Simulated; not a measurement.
# TiO2: N on a O site

What does N on a O site do to the electrons of TiO2? The defect is relaxed in a supercell and its densities are compared with the perfect crystal's.

Method: DFT PBE, scalar-relativistic, plane waves, PAW.

**1. The starting structure**

The structure is tetragonal, space group I4_1/amd (No. 141). Conventional cell: a = 3.784 Å, b = 3.784 Å, c = 9.515 Å, α = 90.00°, β = 90.00°, γ = 90.00°. Ti (site symmetry -4m2) has 6 O at 1.93 to 1.98 Å as nearest neighbours. Around O (site symmetry 2mm) lie 3 Ti at 1.93 to 1.98 Å.

Coordinates:

```cif
data_structure
_symmetry_space_group_name_H-M 'P 1'
_symmetry_Int_Tables_number 1
_cell_length_a 7.6441
_cell_length_b 7.6441
_cell_length_c 10.7033
_cell_angle_alpha 69.510
_cell_angle_beta 69.510
_cell_angle_gamma 88.871
_cell_volume 545.00
loop_
_atom_site_label
_atom_site_type_symbol
_atom_site_fract_x
_atom_site_fract_y
_atom_site_fract_z
_atom_site_occupancy
Ti1 Ti 0.00000 0.00000 0.00000 1
Ti2 Ti 0.50000 0.50000 0.00000 1
Ti3 Ti 0.75000 0.25000 0.25000 1
Ti4 Ti 0.25000 0.75000 0.25000 1
Ti5 Ti 0.50000 0.50000 0.50000 1
Ti6 Ti 0.00000 0.00000 0.50000 1
Ti7 Ti 0.25000 0.75000 0.75000 1
Ti8 Ti 0.75000 0.25000 0.75000 1
Ti9 Ti 0.62500 0.87500 0.25000 1
Ti10 Ti 0.12500 0.37500 0.25000 1
Ti11 Ti 0.37500 0.12500 0.50000 1
Ti12 Ti 0.87500 0.62500 0.50000 1
Ti13 Ti 0.12500 0.37500 0.75000 1
Ti14 Ti 0.62500 0.87500 0.75000 1
Ti15 Ti 0.87500 0.62500 0.00000 1
Ti16 Ti 0.37500 0.12500 0.00000 1
O1 O 0.79190 0.79190 0.10405 1
O2 O 0.29190 0.29190 0.10405 1
O3 O 0.54190 0.04190 0.35405 1
O4 O 0.04190 0.54190 0.35405 1
O5 O 0.29190 0.29190 0.60405 1
O6 O 0.79190 0.79190 0.60405 1
O7 O 0.04190 0.54190 0.85405 1
O8 O 0.54190 0.04190 0.85405 1
O9 O 0.41690 0.66690 0.35405 1
O10 O 0.91690 0.16690 0.35405 1
O11 O 0.16690 0.91690 0.60405 1
O12 O 0.66690 0.41690 0.60405 1
O13 O 0.91690 0.16690 0.85405 1
O14 O 0.41690 0.66690 0.85405 1
O15 O 0.66690 0.41690 0.10405 1
O16 O 0.16690 0.91690 0.10405 1
O17 O 0.83310 0.08310 0.14595 1
O18 O 0.33310 0.58310 0.14595 1
O19 O 0.58310 0.33310 0.39595 1
O20 O 0.08310 0.83310 0.39595 1
O21 O 0.33310 0.58310 0.64595 1
O22 O 0.83310 0.08310 0.64595 1
O23 O 0.08310 0.83310 0.89595 1
O24 O 0.58310 0.33310 0.89595 1
O25 O 0.20810 0.20810 0.39595 1
O26 O 0.70810 0.70810 0.39595 1
O27 O 0.95810 0.45810 0.64595 1
O28 O 0.45810 0.95810 0.64595 1
O29 O 0.70810 0.70810 0.89595 1
O30 O 0.20810 0.20810 0.89595 1
O31 O 0.45810 0.95810 0.14595 1
O32 O 0.95810 0.45810 0.14595 1
```

The runs take a perfect supercell of 48 atoms; the defect goes to fractional position (0.792, 0.792, 0.104).

**2. The perfect supercell**

input.yaml

```yaml
crystal:
  lattice:
    - [5.6763, -1.8921, -4.7573]
    - [-1.8921, 5.6763, -4.7573]
    - [7.5684, 7.5684, 0.0]
  atoms:
    - { symbol: Ti, position: [0.0, 0.0, 0.0] }
    - { symbol: Ti, position: [0.5, 0.5, 0.0] }
    - { symbol: Ti, position: [0.75, 0.25, 0.25] }
    - { symbol: Ti, position: [0.25, 0.75, 0.25] }
    - { symbol: Ti, position: [0.5, 0.5, 0.5] }
    - { symbol: Ti, position: [0.0, 0.0, 0.5] }
    - { symbol: Ti, position: [0.25, 0.75, 0.75] }
    - { symbol: Ti, position: [0.75, 0.25, 0.75] }
    - { symbol: Ti, position: [0.625, 0.875, 0.25] }
    - { symbol: Ti, position: [0.125, 0.375, 0.25] }
    - { symbol: Ti, position: [0.375, 0.125, 0.5] }
    - { symbol: Ti, position: [0.875, 0.625, 0.5] }
    - { symbol: Ti, position: [0.125, 0.375, 0.75] }
    - { symbol: Ti, position: [0.625, 0.875, 0.75] }
    - { symbol: Ti, position: [0.875, 0.625, 0.0] }
    - { symbol: Ti, position: [0.375, 0.125, 0.0] }
    - { symbol: O, position: [0.7919, 0.7919, 0.10405] }
    - { symbol: O, position: [0.2919, 0.2919, 0.10405] }
    - { symbol: O, position: [0.5419, 0.0419, 0.35405] }
    - { symbol: O, position: [0.0419, 0.5419, 0.35405] }
    - { symbol: O, position: [0.2919, 0.2919, 0.60405] }
    - { symbol: O, position: [0.7919, 0.7919, 0.60405] }
    - { symbol: O, position: [0.0419, 0.5419, 0.85405] }
    - { symbol: O, position: [0.5419, 0.0419, 0.85405] }
    - { symbol: O, position: [0.4169, 0.6669, 0.35405] }
    - { symbol: O, position: [0.9169, 0.1669, 0.35405] }
    - { symbol: O, position: [0.1669, 0.9169, 0.60405] }
    - { symbol: O, position: [0.6669, 0.4169, 0.60405] }
    - { symbol: O, position: [0.9169, 0.1669, 0.85405] }
    - { symbol: O, position: [0.4169, 0.6669, 0.85405] }
    - { symbol: O, position: [0.6669, 0.4169, 0.10405] }
    - { symbol: O, position: [0.1669, 0.9169, 0.10405] }
    - { symbol: O, position: [0.8331, 0.0831, 0.14595] }
    - { symbol: O, position: [0.3331, 0.5831, 0.14595] }
    - { symbol: O, position: [0.5831, 0.3331, 0.39595] }
    - { symbol: O, position: [0.0831, 0.8331, 0.39595] }
    - { symbol: O, position: [0.3331, 0.5831, 0.64595] }
    - { symbol: O, position: [0.8331, 0.0831, 0.64595] }
    - { symbol: O, position: [0.0831, 0.8331, 0.89595] }
    - { symbol: O, position: [0.5831, 0.3331, 0.89595] }
    - { symbol: O, position: [0.2081, 0.2081, 0.39595] }
    - { symbol: O, position: [0.7081, 0.7081, 0.39595] }
    - { symbol: O, position: [0.9581, 0.4581, 0.64595] }
    - { symbol: O, position: [0.4581, 0.9581, 0.64595] }
    - { symbol: O, position: [0.7081, 0.7081, 0.89595] }
    - { symbol: O, position: [0.2081, 0.2081, 0.89595] }
    - { symbol: O, position: [0.4581, 0.9581, 0.14595] }
    - { symbol: O, position: [0.9581, 0.4581, 0.14595] }
basis:
  ecutwfc: 420
  fft_grid_basis: typed
kpoints:
  mp_grid: { grid: [2, 2, 1] }
hamiltonian:
  xc: pbe
  pseudopotentials: { kind: paw }
scf:
  occupations: { method: gaussian, width: 0.05 }
output:
  forces: true
  stress: false
  eigenvalues: true
  bader: false
  write_density: true
  volumetric_format: npy
```

Launch:

```sh
$ dft run input.yaml --threads 4 --pin off --max-ram 10240MiB --backend cpu --events-out ev --progress --plain --runs-dir out
```

What it wrote, shortened:

```text
Warning: RAYON_NUM_THREADS=4 ignored (pool sized by the plan → 4); use --threads N
[...]
Pseudopotentials: kind: paw
Pseudopotential: Ti, paw, valence charge 12, recommended cutoff 420 eV (normal), Ti.paw
Pseudopotential: O, paw, valence charge 6, recommended cutoff 420 eV (normal), O.paw
Functional definition: PBE
[...]
Crystal: 48 atoms, lattice volume = 545.003 Å³
Basis set: ecut = 420 eV, 10631 PW (Γ), exchange–correlation on 108×108×144 points (8 copies of the dense FFT grid, shifted against one another)
Bands: 240, of which v1, the nominal top of the filled ones, is band 192 counted from 1 (191 counted from 0)
Symmetry: 32 space group operations
[...]
SCF iter   7: F=-58219.682374 eV  HF=-58219.682374 eV  |F-HF|=3.09e-8  |Δ(HF+E_count)|=   9.02e-7  Δρ=2.09e-6  dr2=2.04e-8  ethr=2.60e-11  ⟨swp⟩=8.3  Hψ=2583  notcnv=0
[...]
SCF converged after 7 iterations
Free energy (F): -58219.682374 eV
[...]
E sigma→0 (E₀):  -58219.682374 eV
Fermi energy:    8.374010 eV
[...]
--- Forces (eV/Å), atoms counted from 1 ---
  atom   1  Ti    -0.00000011     0.00000011    -0.00000000
  atom   2  Ti    -0.00000011     0.00000011    -0.00000000
  atom   3  Ti    -0.00000011     0.00000011    -0.00000000
  atom   4  Ti    -0.00000011     0.00000011    -0.00000000
  atom   5  Ti    -0.00000011     0.00000011    -0.00000000
  atom   6  Ti    -0.00000011     0.00000011     0.00000000
  atom   7  Ti    -0.00000011     0.00000011    -0.00000000
  atom   8  Ti    -0.00000011     0.00000011    -0.00000000
[...]
--- Band table (eV) ---
[...]
```

It took 3.6 s on 4 threads of Intel Xeon 6975P-C (Granite Rapids), shared host; peak memory 2.1 GiB.

(Continued in part 2 of 4.)
